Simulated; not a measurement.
# Au: superlattices

This session works out the formation energy and gap of short-period superlattices, starting from Au.

The COD entry's cell or inner coordinates are ideal or old and differ from later refinements, so a difference from it is no clean test against experiment.

Method: DFT PBE, scalar-relativistic, plane waves, PAW.

### 1 The system as given

Symmetry: Fm-3m, No. 225, cubic system. Conventional cell: a = 4.158 Å, b = 4.158 Å, c = 4.158 Å, α = 90.00°, β = 90.00°, γ = 90.00°. Au (site symmetry m-3m) has 12 Au at 2.94 Å as nearest neighbours.

Coordinates:

```cif
data_structure
_symmetry_space_group_name_H-M 'Fm-3m'
_symmetry_Int_Tables_number 225
_cell_length_a 4.1581
_cell_length_b 4.1581
_cell_length_c 4.1581
_cell_angle_alpha 90.000
_cell_angle_beta 90.000
_cell_angle_gamma 90.000
_cell_volume 71.89
loop_
_atom_site_label
_atom_site_type_symbol
_atom_site_symmetry_multiplicity
_atom_site_Wyckoff_symbol
_atom_site_fract_x
_atom_site_fract_y
_atom_site_fract_z
_atom_site_occupancy
Au1 Au 4 a 0.00000 0.00000 0.00000 1
```

This cell was relaxed beforehand with the same method: volume 17.97 Å³/atom, gap on the mesh none (metal).

### 2 The 1/2 superlattice along [111]

Cell and atoms relax; the formation energy counts from both relaxed end members (-13149.3288 eV an atom, and -6402.8886 eV an atom for Rh).

The cell holds 1 Au, 2 Rh: a = 2.786 Å, b = 2.786 Å, c = 6.823 Å, α = 90.00°, β = 90.00°, γ = 120.00°.

### 3 Relaxation

File input.yaml:

```yaml
crystal:
  lattice:
    - [2.7855012038, 0.0, 0.0]
    - [-1.3927506019, 2.4123148048, 0.0]
    - [0.0, 0.0, 6.8230566272]
  atoms:
    - { symbol: Au, position: [0.0, 0.0, 0.0] }
    - { symbol: Rh, position: [0.3333333333, 0.6666666667, 0.3333333333] }
    - { symbol: Rh, position: [0.6666666667, 0.3333333333, 0.6666666667] }
basis:
  ecutwfc: 420
kpoints:
  mp_grid: { grid: [12, 12, 6] }
hamiltonian:
  xc: pbe
scf:
  occupations: { method: gaussian, width: 0.1 }
output:
  forces: true
  stress: true
  eigenvalues: true
  populations: true
relax:
  adjacent_minimum: "off"
  f_tol: 0.01
  max_steps: 45
  cell: { stress_tol: 0.05 }
```

Started as:

```
> dft run input.yaml --threads 2 --pin off --max-ram 5120MiB --backend cpu --events-out ev --progress --plain --runs-dir out
```

The program printed (excerpt; [...] marks lines left out):

```text
Warning: RAYON_NUM_THREADS=2 ignored (pool sized by the plan → 2); use --threads N
[...]
Pseudopotentials: kind: paw
Pseudopotential: Au, paw, valence charge 19, recommended cutoff 420 eV (normal), Au.paw
Pseudopotential: Rh, paw, valence charge 17, recommended cutoff 420 eV (normal), Rh.paw
Functional definition: PBE
[...]
Crystal: 3 atoms, lattice volume = 45.848 Å³
Basis set: ecut = 420 eV, 911 PW (Γ), exchange–correlation on 40×40×96 points (8 copies of the dense FFT grid, shifted against one another)
Bands: 32, of which v1, the nominal top of the filled ones, is band 27 counted from 1 (26 counted from 0)
Symmetry: 12 space group operations
Space group: P-3m1 (ITA 164), of the structure as read, at distance tolerance 3.6e-5 Å
k-points: 100 of 864
[...]
SCF iter   1: F=—  HF=-25954.591979 eV  |F-HF|=—  |Δ(HF+E_count)|=         —  Δρ=4.71e-3  dr2=2.34e-2  ethr=1.77e-3  ⟨swp⟩=5.4  Hψ=10825  notcnv=0
[...]
relax step   1: F+E_penalty+E_count = -25954.59123212 eV  Δ(F+E_penalty+E_count) = +0.000e0 eV  max|allowed force component| = 1.354e0 eV/Å  Δτ_max = 0.0000 Å  P = +0.428 GPa  Ω = 45.848 Å³  (7 SCF iters, dr2 threshold 1.00e-7 eV, accepted)
[...]
relax step   3: F+E_penalty+E_count = -25954.71167220 eV  Δ(F+E_penalty+E_count) = -7.314e-2 eV  max|allowed force component| = 2.502e-1 eV/Å  Δτ_max = 0.0725 Å  P = -3.499 GPa  Ω = 46.839 Å³  energy of the carried Pulay correction = -5.294e-4 eV  (7 SCF iters, dr2 threshold 3.00e-7 eV, accepted)
[...]
relax step   4: F+E_penalty+E_count = -25954.71975025 eV  Δ(F+E_penalty+E_count) = -8.078e-3 eV  max|allowed force component| = 7.937e-3 eV/Å  Δτ_max = 0.0068 Å  P = +1.174 GPa  Ω = 45.811 Å³  energy of the carried Pulay correction = +1.970e-5 eV  (6 SCF iters, dr2 threshold 3.00e-7 eV, accepted)
[...]
SCF iter   5: F=—  HF=-25954.723260 eV  |F-HF|=—  |Δ(HF+E_count)|=   1.15e-6  Δρ=4.32e-5  dr2=7.42e-7  ethr=1.39e-8  ⟨swp⟩=2.4  Hψ=5062  notcnv=0
```

### 4 The output, continued: superlattice of 1 and 2 planes along [1 1 1]

Output, continued (excerpt; [...] marks lines left out):

```text
SCF iter   6: F=-25954.723260 eV  HF=-25954.723260 eV  |F-HF|=2.46e-8  |Δ(HF+E_count)|=   7.88e-8  Δρ=1.11e-5  dr2=5.19e-8  ethr=5.66e-10  ⟨swp⟩=4.7  Hψ=10904  notcnv=0
[...]
relax step   5: F+E_penalty+E_count = -25954.72326023 eV  Δ(F+E_penalty+E_count) = -3.510e-3 eV  max|allowed force component| = 3.247e-2 eV/Å  Δτ_max = 0.0022 Å  P = -0.063 GPa  Ω = 46.095 Å³  energy of the carried Pulay correction = -1.330e-4 eV  (6 SCF iters, dr2 threshold 3.00e-7 eV, accepted)
[...]
relax step   6: F+E_penalty+E_count = -25954.72332648 eV  Δ(F+E_penalty+E_count) = -6.625e-5 eV  max|allowed force component| = 9.927e-4 eV/Å  Δτ_max = 0.0019 Å  P = -0.033 GPa  Ω = 46.102 Å³  energy of the carried Pulay correction = -1.367e-4 eV  (6 SCF iters, dr2 threshold 6.59e-8 eV, accepted)
[...]
  P = ⅓ Tr σ = -0.0341 GPa (-0.341 kbar)
--- Band table (eV; the first three rows and the last of 100) ---
[...]
--- Relaxed structure (6 steps of the walk, 6 accepted, 1 SCFs on fresh bases) ---
  F+E_penalty+E_count = -25954.72346534 eV   max|allowed force component| = 1.045e-3 eV/Å   (the final SCF, on the basis selected at the relaxed cell)
  cell:  # Å, volume = 46.1016 Å³
    - [2.785410291914933, -1.1091836343343278e-32, 5.746283582023194e-19]
    - [-1.3927051459574664, 2.4122360727609613, -2.873141791011808e-19]
    - [1.40754626931434e-18, -5.972359280841134e-32, 6.86131346410633]
  atoms:
    - { symbol: Au, position: [8.609847880693204e-34, 4.1692875797499205e-34, -1.3559697719143342e-18] }
    - { symbol: Rh, position: [0.33333333333333326, 0.6666666666666665, 0.3469573821815077] }
    - { symbol: Rh, position: [0.6666666666666665, 0.33333333333333326, 0.6530426178184923] }
--- Löwdin populations: 3 sites ---
  site symbol       q [e]
     0     Au     18.6938
     1     Rh     16.9691
     2     Rh     16.9691
  spilling = 0.006942 (of n_electrons = 53.000000)
```

Wall time 24 s (2 threads of Arm Neoverse V2, shared host); peak memory 0.42 GiB.

The steps of the relaxation:

| step | energy from step 1 (eV/cell) | largest force component (eV/Å) | pressure (GPa) | volume (Å³) |
| --- | --- | --- | --- | --- |
| 1 | 0.0000 | 1.3538 | 0.43 | 45.85 |
| 2 | -0.0473 | 1.3701 | 3.21 | 46.07 |
| 3 | -0.1204 | 0.2502 | -3.50 | 46.84 |
| 4 | -0.1285 | 0.0079 | 1.17 | 45.81 |
| 5 | -0.1320 | 0.0325 | -0.06 | 46.09 |
| 6 | -0.1321 | 0.0010 | -0.03 | 46.10 |
| 7 | -0.1322 | 0.0010 | -0.03 | 46.10 |

Step 1 is the start. Step 7 repeats the geometry before on a plane-wave basis chosen anew for that cell, so the energy can jump there without any move; the table keeps such jumps.

| input's cell | before | after | change |
| --- | --- | --- | --- |
| a (Å) | 2.786 | 2.785 | -0.0 % |
| b (Å) | 2.786 | 2.785 | -0.0 % |
| c (Å) | 6.823 | 6.861 | +0.6 % |
| volume (Å³/atom) | 15.28 | 15.37 | +0.6 % |

The largest move, 0.09 Å, apart from the change of the cell, is shared by several atoms, Rh3 among them.

Per atom:

| atom | Löwdin electrons |
| --- | --- |
| Au1 | 18.69 |
| Rh2 | 16.97 |
| Rh3 | 16.97 |

The Löwdin counts miss 0.37 of the 53 electrons, which the atomic orbitals do not span, so they are no charges.

### 5 Changed: ecutwfc 500 eV

File input.yaml:

```yaml
crystal:
  lattice:
    - [2.7854102919, 0.0, 0.0]
    - [-1.392705146, 2.4122360728, 0.0]
    - [0.0, 0.0, 6.8613134641]
  atoms:
    - { symbol: Au, position: [0.0, 0.0, 0.0] }
    - { symbol: Rh, position: [0.3333333333, 0.6666666667, 0.3469573822] }
    - { symbol: Rh, position: [0.6666666667, 0.3333333333, 0.6530426178] }
basis:
  ecutwfc: "500 eV"
kpoints:
  mp_grid: { grid: [12, 12, 6] }
hamiltonian:
  xc: pbe
scf:
  occupations: { method: gaussian, width: 0.1 }
output:
  forces: true
  eigenvalues: true
  stress: true
```

Started as:

```
> dft run input.yaml --threads 2 --pin off --max-ram 5120MiB --backend cpu --events-out ev --progress --plain --runs-dir out
```

The program printed (excerpt; [...] marks lines left out):

```text
Warning: RAYON_NUM_THREADS=2 ignored (pool sized by the plan → 2); use --threads N
[...]
[... 4 set-up lines as earlier in the session ...]
[...]
Crystal: 3 atoms, lattice volume = 46.102 Å³
Basis set: ecut = 500 eV, 1165 PW (Γ), exchange–correlation on 48×48×108 points (8 copies of the dense FFT grid, shifted against one another)
Bands: 32, of which v1, the nominal top of the filled ones, is band 27 counted from 1 (26 counted from 0)
[... 2 set-up lines as earlier in the session ...]
k-points: 100 of 864
[...]
SCF iter   1: F=—  HF=-25954.733646 eV  |F-HF|=—  |Δ(HF+E_count)|=         —  Δρ=6.95e-3  dr2=6.69e-2  ethr=1.77e-3  ⟨swp⟩=5.4  Hψ=10956  notcnv=0
[...]
SCF iter   7: F=-25954.728708 eV  HF=-25954.728708 eV  |F-HF|=5.64e-9  |Δ(HF+E_count)|=   5.91e-9  Δρ=6.00e-6  dr2=1.89e-8  ethr=1.89e-10  ⟨swp⟩=6.5  Hψ=12134  notcnv=0
[...]
SCF converged after 7 iterations
Free energy (F): -25954.728708 eV
[...]
E sigma→0 (E₀):  -25954.717650 eV
Entropy (-TS):   -0.022116 eV (-7.372 meV/atom)
Fermi energy:    20.666375 eV
[...]
--- Forces (eV/Å), atoms counted from 1 ---
  atom   1  Au    -0.00000000    -0.00000000     0.00000000
  atom   2  Rh    -0.00000000     0.00000000     0.00278426
  atom   3  Rh     0.00000000    -0.00000000    -0.00278426
[...]
--- Stress (GPa, compression-positive) ---
       -0.063332      -0.000000      -0.000000
       -0.000000      -0.063332       0.000000
       -0.000000       0.000000      -0.033879
  P = ⅓ Tr σ = -0.0535 GPa (-0.535 kbar)
--- Band table (eV; the first three rows and the last of 100) ---
[...]
```

It took 3.6 s on 2 threads of Arm Neoverse V2, shared host; peak memory 0.42 GiB.

| run | ending | energy change | pressure (GPa) | gap (eV) | force (eV/Å) | cycles | time |
| --- | --- | --- | --- | --- | --- | --- | --- |
| step 3 | converged | 0 | 0.0 | 0.00 | 0.00 | - | 24 s |
| variant | converged | -1.7 meV/atom | -0.1 | 0.00 | 0.00 | 7 | 3.6 s |

Changing the cutoff moves the energy by -1.7 meV/atom. More plane waves (500 against 420 eV) lower the energy, so the reference carries about that much basis error.

From the relaxation run:

| Quantity | Value |
| --- | --- |
| formation energy (meV/atom) | 131.2 |
| volume (Å³/atom) | 15.37 |
| gap on the mesh (eV) | 0 |

### 6 Outcome

| quantity | value |
| --- | --- |
| 3/3 superlattice along [001] (run before this session) | formation energy 72.6 meV/atom; volume 15.99 Å³/atom; gap on the mesh 0 eV |
| 4/5 superlattice along [111] (run before this session) | formation energy 71.6 meV/atom; volume 15.84 Å³/atom; gap on the mesh 0 eV |
| 1/2 superlattice along [001] (run before this session) | formation energy 127.6 meV/atom; volume 15.39 Å³/atom; gap on the mesh 0 eV |
| 1/2 superlattice along [111] | formation energy 131.2 meV/atom; volume 15.37 Å³/atom; gap on the mesh 0 eV |
| step 5, run with ecutwfc 500 eV (against step 3) | -1.7 meV/atom |

The formation energy is lowest for the 4/5 superlattice along [111] (71.6 meV/atom) and highest for the 1/2 superlattice along [111] (131.2 meV/atom). A positive formation energy means that the end members would rather stay apart at zero temperature; strain from the mismatch is part of it. Each relaxation kept the symmetry of its start. The runs treat Au without spin-orbit coupling.
